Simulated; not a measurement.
**CH3AlF2Si: single points with varied inputs**

Aim: run CH3AlF2Si under a spread of inputs, and see what each costs and gives.

Program: an electronic-structure code, Gaussian basis. Level of theory: the settings change from run to run. These are calculated values, not measurements.

## (1) The geometry

The structure was relaxed beforehand with PBE0-D4 in a triple-zeta def2 set.

SMILES `F[CH]1[SiH2][Al]1[F]`, 8 atoms, charge 0, spin multiplicity 1.

Atoms are counted from 1 here; the program's logs count them from 0.

Bond lengths: F1–C2 1.368 Å, C2–Si3 1.929 Å, C2–Al4 1.943 Å, C2–H6 1.117 Å, Si3–Al4 2.350 Å, Si3–H7 1.490 Å, Si3–H8 1.491 Å, Al4–F5 1.642 Å. Angles: F1–C2–Si3 125.4°, F1–C2–Al4 142.5°, F1–C2–H6 109.1°, Si3–C2–Al4 74.7°, Si3–C2–H6 101.5°, Al4–C2–H6 94.7°, C2–Si3–Al4 52.9°, C2–Si3–H7 121.6°, C2–Si3–H8 110.7°, Al4–Si3–H7 143.2°, Al4–Si3–H8 106.3°, H7–Si3–H8 108.6°, C2–Al4–Si3 52.4°, C2–Al4–F5 146.2°, Si3–Al4–F5 160.2°.

## (2) wB97/STO-3G

This run has charge +1, multiplicity 2, high accuracy.

Contents of in.yaml:

```yaml
crystal:
  periodic: [false, false, false]
  atoms:
    - {symbol: F, position_ang: [-1.141997, 0.115081, 1.838682]}
    - {symbol: C, position_ang: [-0.361489, 0.376445, 0.746354]}
    - {symbol: Si, position_ang: [0.763152, -0.904929, -0.155840]}
    - {symbol: Al, position_ang: [-0.452878, 0.850462, -1.136166]}
    - {symbol: F, position_ang: [-1.202082, 1.762047, -2.278579]}
    - {symbol: H, position_ang: [0.375368, 1.174154, 1.006743]}
    - {symbol: H, position_ang: [2.106077, -1.275167, 0.374105]}
    - {symbol: H, position_ang: [0.006049, -2.155295, -0.451100]}
basis:
  gaussian: {orbitals: STO-3G}
total_charge: 1
magnetization: {spin_polarized: true, initial_magnetization: 1}
hamiltonian: {xc: {name: wB97}}
accuracy: high
```

Command:

```sh
dft run in.yaml --threads 2 --pin off --events-out ev --progress --plain --max-ram 4352MiB
```

Standard output:

```text
Functional definition: wB97
  name "wB97"
  cite "Chai & Head-Gordon, J. Chem. Phys. 128, 084106 (2008) doi:10.1063/1.2834918"
  cite "Becke, J. Chem. Phys. 107, 8554 (1997) doi:10.1063/1.475007"
  parameter omega = 0.4/bohr
  parameter cx1 = 1.13116
  parameter cx2 = -2.74915
  parameter cx3 = 12.0900
  parameter cx4 = -5.71642
  parameter css1 = -2.55352
  parameter css2 = 11.8926
  parameter css3 = -26.9452
  parameter css4 = 17.0927
  parameter cos1 = 3.99051
  parameter cos2 = -17.0066
  parameter cos3 = 1.07292
  parameter cos4 = 8.88211
  # The coefficients of nought are those of the uniform gas.
  exchange = spin_sum(e_x_unif_sr(omega)*poly(b97_u_x, 1, cx1, cx2, cx3, cx4)) + exact_x_lr(omega)
  correlation = spin_sum(e_c_pw_same_spin*poly(b97_u_same, 1, css1, css2, css3, css4))
      + integral(e_c_pw_opposite_spin*poly(b97_u_opposite, 1, cos1, cos2, cos3, cos4))
730 factors; integrals over basis functions are off by at most 4.0e-8 eV
316 factors; integrals over basis functions are off by at most 1.3e-9 eV
mean field evaluation 1: about -20716.0418 eV, gradient 2.7e1 eV
mean field evaluation 2: about -20710.8137 eV, gradient 4.9e1 eV
mean field evaluation 4: about -20723.3744 eV, gradient 2.0e0 eV
mean field evaluation 8: about -20723.3317 eV, gradient 1.7e-1 eV
mean field evaluation 16: about -20723.3359 eV, gradient 3.9e-3 eV
mean field evaluation 32: about -20723.3359 eV, gradient 1.4e-7 eV
mean field -20723.33593783 eV, -761.5685489335 hartree, gradient 4.5e-8 eV, S^2 0.765513; 2 other end points of the search recorded, 0 dependent functions left out
reference -20723.33593726 eV, -761.5685489125 hartree; 27, 26 occupied and 9, 10 virtual orbitals, 730 factors
Total energy: -20723.33593726 eV, -761.5685489125 hartree
```

It took 15 s on 2 threads of Arm Neoverse V2, shared host; peak memory 0.67 GiB.

⟨S²⟩ 0.766.

## (3) SVWN5/def2-TZVP

Options: charge -1, multiplicity 2, atoms shaken by 0.08 Å.

Contents of in.yaml:

```yaml
crystal:
  periodic: [false, false, false]
  atoms:
    - {symbol: F, position_ang: [-1.212419, 0.178945, 1.798334]}
    - {symbol: C, position_ang: [-0.328928, 0.438296, 0.658633]}
    - {symbol: Si, position_ang: [0.748653, -0.933171, -0.111562]}
    - {symbol: Al, position_ang: [-0.414818, 0.763383, -0.960994]}
    - {symbol: F, position_ang: [-1.211712, 1.726017, -2.288255]}
    - {symbol: H, position_ang: [0.337573, 1.300988, 1.109451]}
    - {symbol: H, position_ang: [2.203992, -1.226543, 0.398595]}
    - {symbol: H, position_ang: [-0.038516, -2.178151, -0.306316]}
basis:
  gaussian: {orbitals: def2-TZVP}
total_charge: -1
magnetization: {spin_polarized: true, initial_magnetization: 1}
hamiltonian: {xc: {name: SVWN5}}
```

Launched as before.

Standard output:

```text
Functional definition: SVWN5
  name "SVWN5"
  cite "Dirac, Proc. Camb. Phil. Soc. 26, 376 (1930) doi:10.1017/S0305004100016108"
  cite "Slater, Phys. Rev. 81, 385 (1951) doi:10.1103/PhysRev.81.385"
  cite "Vosko, Wilk & Nusair, Can. J. Phys. 58, 1200 (1980) doi:10.1139/p80-159"
  exchange = slater_x
  correlation = vwn5_c
1135 factors; their error is unknown
mean field evaluation 1: about -20884.5438 eV, gradient 4.2e1 eV
mean field evaluation 2: about -20853.5517 eV, gradient 8.4e1 eV
mean field evaluation 4: about -20890.6797 eV, gradient 2.0e1 eV
mean field evaluation 8: about -20892.6008 eV, gradient 4.8e-1 eV
mean field evaluation 16: about -20892.5884 eV, gradient 4.9e-3 eV
mean field evaluation 32: about -20892.3725 eV, gradient 4.3e0 eV
mean field -20892.58840709 eV, -767.7884624554 hartree, gradient 1.4e-5 eV, S^2 0.753266; 4 other end points of the search recorded, 0 dependent functions left out
reference -20892.58844965 eV, -767.7884640196 hartree; 28, 27 occupied and 157, 158 virtual orbitals, 1135 factors
Total energy: -20892.58844965 eV, -767.7884640196 hartree
```

It took 4.6 s on 2 threads of Arm Neoverse V2, shared host; peak memory 0.41 GiB.

⟨S²⟩ 0.753.

## (4) BLYP/STO-3G

Set apart from the defaults: charge -1, multiplicity 2, atoms shaken by 0.15 Å, D4 dispersion.

Contents of in.yaml:

```yaml
crystal:
  periodic: [false, false, false]
  atoms:
    - {symbol: F, position_ang: [-1.082076, 0.060128, 1.593097]}
    - {symbol: C, position_ang: [-0.652557, 0.106879, 0.740884]}
    - {symbol: Si, position_ang: [0.764630, -0.830045, -0.254237]}
    - {symbol: Al, position_ang: [-0.410146, 0.867421, -1.185724]}
    - {symbol: F, position_ang: [-1.420797, 1.903208, -2.356491]}
    - {symbol: H, position_ang: [0.311089, 1.229800, 0.960605]}
    - {symbol: H, position_ang: [2.223001, -1.452603, 0.178913]}
    - {symbol: H, position_ang: [0.240506, -2.160737, -0.620389]}
basis:
  gaussian: {orbitals: STO-3G}
total_charge: -1
magnetization: {spin_polarized: true, initial_magnetization: 1}
hamiltonian: {xc: {name: BLYP}, dispersion: d4}
output: {forces: true}
```

The command is unchanged.

Standard output:

```text
Functional definition: BLYP
  name "BLYP"
  cite "Becke, Phys. Rev. A 38, 3098 (1988) doi:10.1103/PhysRevA.38.3098"
  cite "Lee, Yang & Parr, Phys. Rev. B 37, 785 (1988) doi:10.1103/PhysRevB.37.785"
  parameter beta = 0.0042
  parameter a = 0.04918
  parameter b = 0.132
  parameter c = 0.2533
  parameter d = 0.349
  exchange = b88_x(beta = beta)
  correlation = lyp_c(a = a, b = b, c = c, d = d)
450 factors; integrals over basis functions are off by at most 5.4e-5 eV
mean field evaluation 1: about -20695.9333 eV, gradient 3.9e1 eV
mean field evaluation 2: about -20663.1644 eV, gradient 6.9e1 eV
mean field evaluation 4: about -20706.4348 eV, gradient 1.4e1 eV
mean field evaluation 8: about -20707.8577 eV, gradient 1.9e-1 eV
mean field evaluation 16: about -20707.8167 eV, gradient 1.6e-4 eV
mean field -20707.81668022 eV, -760.9982267360 hartree, gradient 4.9e-5 eV, S^2 0.752792; 1 other end points of the search recorded, 0 dependent functions left out
the calculation of the forces begins
reference -20707.81690736 eV, -760.9982350832 hartree; 28, 27 occupied and 8, 9 virtual orbitals, 450 factors
Total energy: -20708.27236926 eV, -761.0149729993 hartree
Atom 0 at    -1.082076     0.060128     1.593097 Å, force   -35.470713    -5.755939    68.140152 eV/Å
Atom 1 at    -0.652557     0.106879     0.740884 Å, force    35.772231     6.747039   -67.465881 eV/Å
Atom 2 at     0.764630    -0.830045    -0.254237 Å, force     2.899221    -2.840241     0.238492 eV/Å
Atom 3 at    -0.410146     0.867421    -1.185724 Å, force    -1.079366     3.541819    -0.986214 eV/Å
Atom 4 at    -1.420797     1.903208    -2.356491 Å, force     0.272668    -1.401950     0.999519 eV/Å
Atom 5 at     0.311089     1.229800     0.960605 Å, force    -0.452350    -0.537859    -1.273389 eV/Å
Atom 6 at     2.223001    -1.452603     0.178913 Å, force    -1.450575     0.702931     0.181065 eV/Å
Atom 7 at     0.240506    -2.160737    -0.620389 Å, force    -0.491115    -0.455802     0.166255 eV/Å
Dipole moment:    -0.673164     0.171170     0.286414 e Å
```

Run time: 1.2 s. Hardware: 2 threads of Arm Neoverse V2, shared host.

Largest force 77.035 eV/Å, ⟨S²⟩ 0.753.

## (5) r2SCAN0/def2-mTZVPP

Set apart from the defaults: atoms shaken by 0.03 Å, D3(BJ) dispersion, relativity set to scalar, high accuracy.

Contents of in.yaml:

```yaml
crystal:
  periodic: [false, false, false]
  atoms:
    - {symbol: F, position_ang: [-1.144686, 0.149174, 1.822548]}
    - {symbol: C, position_ang: [-0.362251, 0.388481, 0.713664]}
    - {symbol: Si, position_ang: [0.736533, -0.886279, -0.221150]}
    - {symbol: Al, position_ang: [-0.442072, 0.859002, -1.113448]}
    - {symbol: F, position_ang: [-1.236495, 1.720825, -2.290981]}
    - {symbol: H, position_ang: [0.403148, 1.201112, 0.989728]}
    - {symbol: H, position_ang: [2.111842, -1.301670, 0.338638]}
    - {symbol: H, position_ang: [-0.005905, -2.149160, -0.425597]}
basis:
  gaussian: {orbitals: def2-mTZVPP}
hamiltonian: {xc: {name: r2SCAN0}, dispersion: d3bj, pseudopotentials: {relativity: scalar}}
accuracy: high
```

Same command.

Standard output:

```text
Warning: the engine holds no damping parameters fitted to this dispersion correction and functional, so the run takes those fitted to r2scan0 beside the three-body term, which d3bj leaves out (hamiltonian.dispersion, under Limitations)
Functional definition: r2SCAN0
  name "r2SCAN0"
  cite "Bursch, Neugebauer, Ehlert & Grimme, J. Chem. Phys. 156, 134105 (2022) doi:10.1063/5.0086040"
  cite "Furness, Kaplan, Ning, Perdew & Sun, J. Phys. Chem. Lett. 11, 8208 (2020) doi:10.1021/acs.jpclett.0c02405"
  cite "Furness, Kaplan, Ning, Perdew & Sun, J. Phys. Chem. Lett. 11, 9248 (2020) doi:10.1021/acs.jpclett.0c03077"
  parent r2scan
  parameter a = 0.25
  parameter k0 = 0.174
  parameter k1 = 0.065
  parameter a1 = 4.9479
  exchange = (1 - a)*r2scan_x(k0 = k0, k1 = k1, a1 = a1) + a*exact_x
  correlation = r2scan_c
2614 factors; integrals over basis functions are off by at most 1.7e-8 eV
mean field evaluation 1: about -21016.5973 eV, gradient 5.2e1 eV
mean field evaluation 2: about -21011.4732 eV, gradient 7.4e1 eV
mean field evaluation 4: about -21021.7203 eV, gradient 2.7e0 eV
mean field evaluation 8: about -21021.9063 eV, gradient 1.8e-1 eV
mean field evaluation 16: about -21021.9064 eV, gradient 6.4e-5 eV
mean field -21021.90642793 eV, -772.5408120666 hartree, gradient 3.2e-8 eV, S^2 0.000000; 0 other end points of the search recorded, 0 dependent functions left out
reference -21021.90642878 eV, -772.5408120977 hartree; 27, 27 occupied and 104, 104 virtual orbitals, 2614 factors
Total energy: -21021.95773851 eV, -772.5426976957 hartree
Relativity: scalar
```

Wall time 12 s (2 threads of Arm Neoverse V2, shared host); peak memory 0.64 GiB.

(Part 1 of 2 ends here.)
